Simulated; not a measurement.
# C4H12O4Ti: a spread of methods and bases

How do the results and run time of C4H12O4Ti respond when the settings are drawn wide?

Program: an electronic-structure code, Gaussian basis. Level of theory: the settings change from run to run. These are calculated values, not measurements.

## 1. The molecule

The structure was relaxed beforehand with PBE0-D4 in a triple-zeta def2 set.

SMILES `C[O][Ti]([O]C)([O]C)[O]C`, 21 atoms, charge 0, spin multiplicity 1.

Atoms are counted from 1 here; the program's logs count them from 0.

Bond lengths: C1–O2 1.390 Å, C1–H10 1.095 Å, C1–H11 1.096 Å, C1–H12 1.096 Å, O2–Ti3 1.791 Å, Ti3–O4 1.791 Å, Ti3–O6 1.791 Å, Ti3–O8 1.791 Å, O4–C5 1.390 Å, C5–H13 1.095 Å, C5–H14 1.096 Å, C5–H15 1.096 Å, O6–C7 1.390 Å, C7–H16 1.095 Å, C7–H17 1.096 Å, C7–H18 1.096 Å, O8–C9 1.390 Å, C9–H19 1.095 Å and more. Angles: O2–C1–H10 110.1°, O2–C1–H11 111.3°, O2–C1–H12 110.4°, H10–C1–H11 108.3°, H10–C1–H12 108.2°, H11–C1–H12 108.5°, C1–O2–Ti3 145.9°, O2–Ti3–O4 108.8°, O2–Ti3–O6 110.9°, O2–Ti3–O8 108.8°, O4–Ti3–O6 108.8°, O4–Ti3–O8 110.9°, O6–Ti3–O8 108.8°, Ti3–O4–C5 145.9°, O4–C5–H13 110.1°, O4–C5–H14 111.3°, O4–C5–H15 110.4°, H13–C5–H14 108.3° and more.

Geometry (Å):

```xyz
21
C4H12O4Ti
C     2.3182    1.5651   -1.1860
O     1.5924    0.7281   -0.3461
Ti   -0.0065    0.0006    0.0020
O    -1.1137    0.3657   -1.3573
C    -2.3595    0.8602   -1.7263
O    -0.7015    0.6756    1.5081
C    -1.0489    0.4228    2.8303
O     0.1970   -1.7671    0.2036
C     1.0666   -2.8460    0.0911
H     3.2717    1.0957   -1.4516
H     1.7682    1.7765   -2.1106
H     2.5330    2.5156   -0.6850
H    -2.2536    1.5572   -2.5648
H    -2.8401    1.3902   -0.8956
H    -3.0165    0.0423   -2.0426
H    -2.0472    0.8224    3.0393
H    -0.3382    0.9050    3.5107
H    -1.0565   -0.6530    3.0417
H     1.0043   -3.4736    0.9868
H     0.8018   -3.4610   -0.7763
H     2.1043   -2.5114   -0.0244
```

## 2. SPW92/pcseg-2

Set apart from the defaults: charge -1, multiplicity 2, a point charge of -1.00 e beside it.

in.yaml reads:

```yaml
crystal:
  periodic: [false, false, false]
  atoms:
    - {symbol: C, position_ang: [2.318229, 1.565096, -1.186014]}
    - {symbol: O, position_ang: [1.592433, 0.728081, -0.346116]}
    - {symbol: Ti, position_ang: [-0.006470, 0.000612, 0.002049]}
    - {symbol: O, position_ang: [-1.113651, 0.365688, -1.357301]}
    - {symbol: C, position_ang: [-2.359466, 0.860214, -1.726340]}
    - {symbol: O, position_ang: [-0.701465, 0.675640, 1.508115]}
    - {symbol: C, position_ang: [-1.048861, 0.422757, 2.830279]}
    - {symbol: O, position_ang: [0.196989, -1.767150, 0.203565]}
    - {symbol: C, position_ang: [1.066572, -2.846031, 0.091088]}
    - {symbol: H, position_ang: [3.271699, 1.095686, -1.451617]}
    - {symbol: H, position_ang: [1.768205, 1.776453, -2.110622]}
    - {symbol: H, position_ang: [2.532985, 2.515647, -0.685033]}
    - {symbol: H, position_ang: [-2.253575, 1.557192, -2.564791]}
    - {symbol: H, position_ang: [-2.840090, 1.390215, -0.895556]}
    - {symbol: H, position_ang: [-3.016487, 0.042306, -2.042565]}
    - {symbol: H, position_ang: [-2.047159, 0.822368, 3.039327]}
    - {symbol: H, position_ang: [-0.338186, 0.905046, 3.510715]}
    - {symbol: H, position_ang: [-1.056518, -0.653045, 3.041708]}
    - {symbol: H, position_ang: [1.004282, -3.473604, 0.986776]}
    - {symbol: H, position_ang: [0.801782, -3.460990, -0.776302]}
    - {symbol: H, position_ang: [2.104256, -2.511383, -0.024367]}
basis:
  gaussian: {orbitals: pcseg-2, point_charges: [{charge: -1.00, position_ang: [6.949, 0.613, 0.858]}]}
total_charge: -1
magnetization: {spin_polarized: true, initial_magnetization: 1}
hamiltonian: {xc: {name: SPW92}}
```

On the command line:

```bash
$ dft run in.yaml --threads 4 --pin off --events-out ev --progress --plain --max-ram 46080MiB --backend cuda --devices 0, --max-vram 37GiB
```

The log of the run:

```text
Functional definition: SPW92
  name "SPW92"
  cite "Dirac, Proc. Camb. Phil. Soc. 26, 376 (1930) doi:10.1017/S0305004100016108"
  cite "Slater, Phys. Rev. 81, 385 (1951) doi:10.1103/PhysRev.81.385"
  cite "Perdew & Wang, Phys. Rev. B 45, 13244 (1992) doi:10.1103/PhysRevB.45.13244"
  exchange = slater_x
  correlation = pw_c
2317 factors; their error is unknown
mean field evaluation 1: about -35477.6216 eV, gradient 7.4e1 eV
mean field evaluation 2: about -35332.4197 eV, gradient 1.8e2 eV
mean field evaluation 4: about -35496.9687 eV, gradient 3.1e1 eV
mean field evaluation 8: about -35500.8152 eV, gradient 8.4e0 eV
mean field evaluation 16: about -35501.2373 eV, gradient 2.1e-1 eV
mean field evaluation 32: about -35501.0488 eV, gradient 5.6e-1 eV
mean field evaluation 64: about -35501.0852 eV, gradient 6.1e-4 eV
mean field -35501.12661915 eV, -1304.6423397260 hartree, gradient 8.7e-6 eV, S^2 0.750828; 10 other end points of the search recorded, 0 dependent functions left out
reference -35501.12668634 eV, -1304.6423421951 hartree; 46, 45 occupied and 418, 419 virtual orbitals, 2317 factors
Total energy: -35501.12668634 eV, -1304.6423421951 hartree
```

It took 11 s on 1 × H100 (card shared with other runs) with 4 threads of AMD EPYC 7R13, shared host; peak host memory 1.4 GiB.

⟨S²⟩ 0.751.

## 3. revPBE0/pcseg-2

This run has charge +1, multiplicity 2, a point charge of 2.00 e beside it, D3(BJ) with three-body dispersion, relativity set to scalar.

in.yaml, as its differences from that of step 2:

```diff
@@ -25,5 +25,5 @@
 basis:
-  gaussian: {orbitals: pcseg-2, point_charges: [{charge: -1.00, position_ang: [6.949, 0.613, 0.858]}]}
-total_charge: -1
+  gaussian: {orbitals: pcseg-2, point_charges: [{charge: 2.00, position_ang: [7.981, -0.092, -0.862]}]}
+total_charge: 1
 magnetization: {spin_polarized: true, initial_magnetization: 1}
-hamiltonian: {xc: {name: SPW92}}
+hamiltonian: {xc: {name: revPBE0}, dispersion: d3bjatm, pseudopotentials: {relativity: scalar}}
```

The command is unchanged.

The log of the run, cut to the lines that bear on the results:

```text
Functional definition: revPBE0
  name "revPBE0"
  cite "Zhang & Yang, Phys. Rev. Lett. 80, 890 (1998) doi:10.1103/PhysRevLett.80.890"
  cite "Adamo & Barone, J. Chem. Phys. 110, 6158 (1999) doi:10.1063/1.478522"
  cite "Perdew, Burke & Ernzerhof, Phys. Rev. Lett. 77, 3865 (1996) doi:10.1103/PhysRevLett.77.3865"
[...]
2403 factors; their error is unknown
[...]
mean field -35744.19552058 eV, -1313.5749570953 hartree, gradient 2.7e-6 eV, S^2 0.778588; 8 other end points of the search recorded, 0 dependent functions left out
reference -35744.19559358 eV, -1313.5749597780 hartree; 45, 44 occupied and 419, 420 virtual orbitals, 2403 factors
Total energy: -35745.08350293 eV, -1313.6075898448 hartree
Relativity: scalar
```

Run time: 10 s. Hardware: 1 × H100 (card shared with other runs) with 4 threads of AMD EPYC 7R13, shared host; peak host memory 1.4 GiB.

⟨S²⟩ 0.779.

## 4. revPBE0/def2-SVPD

This run has atoms shaken by 0.03 Å, a grid of angular degree 47, relativity set to scalar.

in.yaml reads:

```yaml
crystal:
  periodic: [false, false, false]
  atoms:
    - {symbol: C, position_ang: [2.301502, 1.554253, -1.170802]}
    - {symbol: O, position_ang: [1.588439, 0.725785, -0.376134]}
    - {symbol: Ti, position_ang: [-0.025991, -0.078649, 0.011428]}
    - {symbol: O, position_ang: [-1.059474, 0.368691, -1.423111]}
    - {symbol: C, position_ang: [-2.341072, 0.831943, -1.746601]}
    - {symbol: O, position_ang: [-0.743507, 0.657290, 1.517015]}
    - {symbol: C, position_ang: [-1.063509, 0.408966, 2.825766]}
    - {symbol: O, position_ang: [0.178176, -1.823306, 0.210348]}
    - {symbol: C, position_ang: [1.054343, -2.850157, 0.078279]}
    - {symbol: H, position_ang: [3.226765, 1.082813, -1.409490]}
    - {symbol: H, position_ang: [1.735203, 1.750662, -2.022154]}
    - {symbol: H, position_ang: [2.550463, 2.444779, -0.701554]}
    - {symbol: H, position_ang: [-2.253998, 1.530761, -2.577284]}
    - {symbol: H, position_ang: [-2.810029, 1.382489, -0.898189]}
    - {symbol: H, position_ang: [-3.041534, 0.018552, -2.013986]}
    - {symbol: H, position_ang: [-2.087751, 0.819688, 3.008359]}
    - {symbol: H, position_ang: [-0.391703, 0.931853, 3.490761]}
    - {symbol: H, position_ang: [-1.052921, -0.655199, 3.025496]}
    - {symbol: H, position_ang: [1.045016, -3.524267, 1.019456]}
    - {symbol: H, position_ang: [0.776150, -3.443417, -0.742475]}
    - {symbol: H, position_ang: [2.098686, -2.452186, -0.074606]}
basis:
  gaussian: {orbitals: def2-SVPD, final_grid: {core_spheres: 20, valence_spheres: 16, degree: 47}}
hamiltonian: {xc: {name: revPBE0}, pseudopotentials: {relativity: scalar}}
output: {forces: true}
```

Same command.

The log of the run, cut to the lines that bear on the results:

```text
Functional definition: revPBE0
  name "revPBE0"
  cite "Zhang & Yang, Phys. Rev. Lett. 80, 890 (1998) doi:10.1103/PhysRevLett.80.890"
  cite "Adamo & Barone, J. Chem. Phys. 110, 6158 (1999) doi:10.1063/1.478522"
  cite "Perdew, Burke & Ernzerhof, Phys. Rev. Lett. 77, 3865 (1996) doi:10.1103/PhysRevLett.77.3865"
[...]
2675 factors; their error is unknown
[...]
mean field -35738.50212281 eV, -1313.3657285865 hartree, gradient 4.0e-5 eV, S^2 0.000000; 0 other end points of the search recorded, 0 dependent functions left out
[...]
reference -35738.50218785 eV, -1313.3657309768 hartree; 45, 45 occupied and 257, 257 virtual orbitals, 2675 factors
Total energy: -35738.50218785 eV, -1313.3657309768 hartree
Relativity: scalar
Atom 0 at     2.301502     1.554253    -1.170802 Å, force     0.239019    -1.331244     0.123018 eV/Å
[...]
Atom 11 at     2.550463     2.444779    -0.701554 Å, force     0.424522     2.351762     1.309465 eV/Å
Atom 12 at    -2.253998     1.530761    -2.577284 Å, force    -0.108578     0.209550    -0.429017 eV/Å
Atom 13 at    -2.810029     1.382489    -0.898189 Å, force     0.227908    -0.142578    -0.177540 eV/Å
Atom 14 at    -3.041534     0.018552    -2.013986 Å, force     0.265719    -0.058288    -0.091249 eV/Å
Atom 15 at    -2.087751     0.819688     3.008359 Å, force     0.327409    -0.342697     0.173674 eV/Å
Atom 16 at    -0.391703     0.931853     3.490761 Å, force     0.576996     0.252588     0.558590 eV/Å
Atom 17 at    -1.052921    -0.655199     3.025496 Å, force    -0.044133    -0.647772     0.389346 eV/Å
Atom 18 at     1.045016    -3.524267     1.019456 Å, force     0.101442     0.878171    -1.163778 eV/Å
Atom 19 at     0.776150    -3.443417    -0.742475 Å, force    -0.326857    -1.256811    -1.572573 eV/Å
Atom 20 at     2.098686    -2.452186    -0.074606 Å, force    -0.559921    -0.485044     0.127276 eV/Å
Dipole moment:    -0.029743    -0.111274     0.048528 e Å
```

Run time: 2.9 s. Hardware: 1 × H100 (card shared with other runs) with 4 threads of AMD EPYC 7R13, shared host; peak host memory 1.4 GiB.

Largest force 3.419 eV/Å, dipole 0.60 D.

## 5. PBE0-DH/def2-TZVPP

Set apart from the defaults: relativity set to none.

in.yaml reads:

```yaml
crystal:
  periodic: [false, false, false]
  atoms:
    - {symbol: C, position_ang: [2.318229, 1.565096, -1.186014]}
    - {symbol: O, position_ang: [1.592433, 0.728081, -0.346116]}
    - {symbol: Ti, position_ang: [-0.006470, 0.000612, 0.002049]}
    - {symbol: O, position_ang: [-1.113651, 0.365688, -1.357301]}
    - {symbol: C, position_ang: [-2.359466, 0.860214, -1.726340]}
    - {symbol: O, position_ang: [-0.701465, 0.675640, 1.508115]}
    - {symbol: C, position_ang: [-1.048861, 0.422757, 2.830279]}
    - {symbol: O, position_ang: [0.196989, -1.767150, 0.203565]}
    - {symbol: C, position_ang: [1.066572, -2.846031, 0.091088]}
    - {symbol: H, position_ang: [3.271699, 1.095686, -1.451617]}
    - {symbol: H, position_ang: [1.768205, 1.776453, -2.110622]}
    - {symbol: H, position_ang: [2.532985, 2.515647, -0.685033]}
    - {symbol: H, position_ang: [-2.253575, 1.557192, -2.564791]}
    - {symbol: H, position_ang: [-2.840090, 1.390215, -0.895556]}
    - {symbol: H, position_ang: [-3.016487, 0.042306, -2.042565]}
    - {symbol: H, position_ang: [-2.047159, 0.822368, 3.039327]}
    - {symbol: H, position_ang: [-0.338186, 0.905046, 3.510715]}
    - {symbol: H, position_ang: [-1.056518, -0.653045, 3.041708]}
    - {symbol: H, position_ang: [1.004282, -3.473604, 0.986776]}
    - {symbol: H, position_ang: [0.801782, -3.460990, -0.776302]}
    - {symbol: H, position_ang: [2.104256, -2.511383, -0.024367]}
basis:
  gaussian: {orbitals: def2-TZVPP}
hamiltonian: {xc: {name: PBE0-DH}, pseudopotentials: {relativity: none}}
output: {forces: true}
```

Launched as before.

The log of the run, cut to the lines that bear on the results:

```text
Functional definition: PBE0-DH
  name "PBE0-DH"
  cite "Brémond & Adamo, J. Chem. Phys. 135, 024106 (2011) doi:10.1063/1.3604569"
  cite "Perdew, Burke & Ernzerhof, Phys. Rev. Lett. 77, 3865 (1996) doi:10.1103/PhysRevLett.77.3865"
[...]
2950 factors; integrals over basis functions are off by at most 1.1e-3 eV
[...]
mean field -35628.06640334 eV, -1309.3072907521 hartree, gradient 3.6e-6 eV, S^2 0.000000; 0 other end points of the search recorded, 0 dependent functions left out
13 core orbitals not correlated: weight in the atoms' cores, before any rotation towards them, 1.000 or more for the frozen orbitals, at most 0.000 for the correlated occupied ones
reference -35628.06643777 eV, -1309.3072920174 hartree; 32, 32 occupied and 435, 435 virtual orbitals, 2950 factors
second order -70.95383916 eV of doubles, -0.00000000 eV of singles
[...]
Atom 11 at     2.532985     2.515647    -0.685033 Å, force    -0.037416    -0.151154    -0.071498 eV/Å
Atom 12 at    -2.253575     1.557192    -2.564791 Å, force    -0.008399    -0.109463     0.129905 eV/Å
Atom 13 at    -2.840090     1.390215    -0.895556 Å, force     0.083755    -0.085452    -0.122819 eV/Å
Atom 14 at    -3.016487     0.042306    -2.042565 Å, force     0.108669     0.122327     0.050691 eV/Å
Atom 15 at    -2.047159     0.822368     3.039327 Å, force     0.154356    -0.059110    -0.040019 eV/Å
Atom 16 at    -0.338186     0.905046     3.510715 Å, force    -0.106894    -0.072242    -0.112714 eV/Å
Atom 17 at    -1.056518    -0.653045     3.041708 Å, force     0.004852     0.165864    -0.043638 eV/Å
Atom 18 at     1.004282    -3.473604     0.986776 Å, force     0.003907     0.102162    -0.135792 eV/Å
Atom 19 at     0.801782    -3.460990    -0.776302 Å, force     0.034987     0.101097     0.133856 eV/Å
Atom 20 at     2.104256    -2.511383    -0.024367 Å, force    -0.165490    -0.041295     0.017866 eV/Å
Dipole moment:     0.000410     0.000061     0.000130 e Å
```

Wall time 7 s (1 × H100 (card shared with other runs) with 4 threads of AMD EPYC 7R13, shared host); peak host memory 3.3 GiB.

Largest force 0.172 eV/Å, dipole 0.00 D.

## 6. revPBE/ANO-RCC-VTZP

Options: multiplicity 3, the search for lower states set to full.

in.yaml, as its differences from that of step 5:

```diff
@@ -25,4 +25,5 @@
 basis:
-  gaussian: {orbitals: def2-TZVPP}
-hamiltonian: {xc: {name: PBE0-DH}, pseudopotentials: {relativity: none}}
-output: {forces: true}
+  gaussian: {orbitals: ANO-RCC-VTZP}
+magnetization: {spin_polarized: true, initial_magnetization: 2}
+hamiltonian: {xc: {name: revPBE}}
+scf: {lower_state_search: full}
```

Launched as before.

The log of the run, cut to the lines that bear on the results:

```text
Functional definition: revPBE
  name "revPBE"
  cite "Zhang & Yang, Phys. Rev. Lett. 80, 890 (1998) doi:10.1103/PhysRevLett.80.890"
  cite "Perdew, Burke & Ernzerhof, Phys. Rev. Lett. 77, 3865 (1996) doi:10.1103/PhysRevLett.77.3865"
[...]
2919 factors; their error is unknown
[...]
mean field -35773.62900162 eV, -1314.6566175728 hartree, gradient 4.1e-6 eV, S^2 2.002917; 17 other end points of the search recorded, 0 dependent functions left out
reference -35773.62917540 eV, -1314.6566239592 hartree; 46, 44 occupied and 421, 423 virtual orbitals, 2919 factors
Total energy: -35773.62917540 eV, -1314.6566239592 hartree
Relativity: scalar
```

It took 50 s on 1 × H100 (card shared with other runs) with 4 threads of AMD EPYC 7R13, shared host; peak host memory 1.8 GiB.

⟨S²⟩ 2.003.

## 7. BLYP/def2-mTZVPP

Options: charge +1, multiplicity 2, D3(BJ) with three-body dispersion.

in.yaml, as its differences from that of step 6:

```diff
@@ -25,5 +25,6 @@
 basis:
-  gaussian: {orbitals: ANO-RCC-VTZP}
-magnetization: {spin_polarized: true, initial_magnetization: 2}
-hamiltonian: {xc: {name: revPBE}}
-scf: {lower_state_search: full}
+  gaussian: {orbitals: def2-mTZVPP}
+total_charge: 1
+magnetization: {spin_polarized: true, initial_magnetization: 1}
+hamiltonian: {xc: {name: BLYP}, dispersion: d3bjatm}
+output: {forces: true}
```

On the command line:

```bash
$ dft run in.yaml --threads 4 --pin off --events-out ev --progress --plain --max-ram 46080MiB --backend cpu
```

The log of the run, cut to the lines that bear on the results:

```text
Functional definition: BLYP
  name "BLYP"
  cite "Becke, Phys. Rev. A 38, 3098 (1988) doi:10.1103/PhysRevA.38.3098"
  cite "Lee, Yang & Parr, Phys. Rev. B 37, 785 (1988) doi:10.1103/PhysRevB.37.785"
[...]
2378 factors; their error is unknown
[...]
mean field -35645.86925039 eV, -1309.9615333138 hartree, gradient 3.8e-6 eV, S^2 0.755086; 20 other end points of the search recorded, 0 dependent functions left out
[...]
reference -35645.86975751 eV, -1309.9615519502 hartree; 45, 44 occupied and 220, 221 virtual orbitals, 2378 factors
Total energy: -35646.77173526 eV, -1309.9946990212 hartree
Atom 0 at     2.318229     1.565096    -1.186014 Å, force     0.848750     0.254989    -0.505557 eV/Å
Atom 1 at     1.592433     0.728081    -0.346116 Å, force     0.346886     0.024496     0.049281 eV/Å
[...]
Atom 11 at     2.532985     2.515647    -0.685033 Å, force    -0.060279     0.274010     0.160080 eV/Å
Atom 12 at    -2.253575     1.557192    -2.564791 Å, force     0.075263     0.004158    -0.268696 eV/Å
Atom 13 at    -2.840090     1.390215    -0.895556 Å, force    -0.090664    -0.024286     0.224804 eV/Å
Atom 14 at    -3.016487     0.042306    -2.042565 Å, force    -0.107250    -0.311383    -0.113432 eV/Å
Atom 15 at    -2.047159     0.822368     3.039327 Å, force    -0.129966     0.108099    -0.017437 eV/Å
Atom 16 at    -0.338186     0.905046     3.510715 Å, force     0.286617     0.075566     0.128363 eV/Å
Atom 17 at    -1.056518    -0.653045     3.041708 Å, force     0.154111    -0.252828    -0.005162 eV/Å
Atom 18 at     1.004282    -3.473604     0.986776 Å, force    -0.179546    -0.165799     0.135243 eV/Å
Atom 19 at     0.801782    -3.460990    -0.776302 Å, force    -0.183964    -0.140861    -0.260164 eV/Å
Atom 20 at     2.104256    -2.511383    -0.024367 Å, force     0.153993     0.122527    -0.143492 eV/Å
Dipole moment:    -0.004886    -0.008430    -0.006385 e Å
```

Wall time 46 s (4 threads of AMD EPYC 7R13, shared host); peak memory 1.4 GiB.

Largest force 1.021 eV/Å, ⟨S²⟩ 0.755.

## 8. revPBE/aug-pcseg-2

Set apart from the defaults: high accuracy.

in.yaml, as its differences from that of step 7:

```diff
@@ -25,6 +25,4 @@
 basis:
-  gaussian: {orbitals: def2-mTZVPP}
-total_charge: 1
-magnetization: {spin_polarized: true, initial_magnetization: 1}
-hamiltonian: {xc: {name: BLYP}, dispersion: d3bjatm}
-output: {forces: true}
+  gaussian: {orbitals: aug-pcseg-2}
+hamiltonian: {xc: {name: revPBE}}
+accuracy: high
```

On the command line:

```bash
$ dft run in.yaml --threads 4 --pin off --events-out ev --progress --plain --max-ram 46080MiB --backend cuda --devices 0, --max-vram 37GiB
```

The log of the run:

```text
Functional definition: revPBE
  name "revPBE"
  cite "Zhang & Yang, Phys. Rev. Lett. 80, 890 (1998) doi:10.1103/PhysRevLett.80.890"
  cite "Perdew, Burke & Ernzerhof, Phys. Rev. Lett. 77, 3865 (1996) doi:10.1103/PhysRevLett.77.3865"
  parameter kappa = 1.245
  parameter beta = 0.06672455060314922
  exchange = pbe_x(kappa = kappa, mu = beta*pi^2/3)
  correlation = pbe_c(beta = beta)
10995 factors; integrals over basis functions are off by at most 2.4e-8 eV
mean field evaluation 1: about -35619.2641 eV, gradient 1.3e2 eV
mean field evaluation 2: about -35114.4301 eV, gradient 5.5e2 eV
mean field evaluation 4: about -35639.8296 eV, gradient 8.5e1 eV
mean field evaluation 8: about -35651.5204 eV, gradient 9.3e-1 eV
mean field evaluation 16: about -35651.5184 eV, gradient 1.5e-3 eV
mean field -35651.51840010 eV, -1310.1691357367 hartree, gradient 4.1e-8 eV, S^2 0.000000; 0 other end points of the search recorded, 0 dependent functions left out
reference -35651.51841395 eV, -1310.1691362454 hartree; 45, 45 occupied and 680, 680 virtual orbitals, 10995 factors
Total energy: -35651.51841395 eV, -1310.1691362454 hartree
```

Wall time 22 s (1 × H100 (card shared with other runs) with 4 threads of AMD EPYC 7R13, shared host); peak host memory 3 GiB.

[end of part 1 of 2]
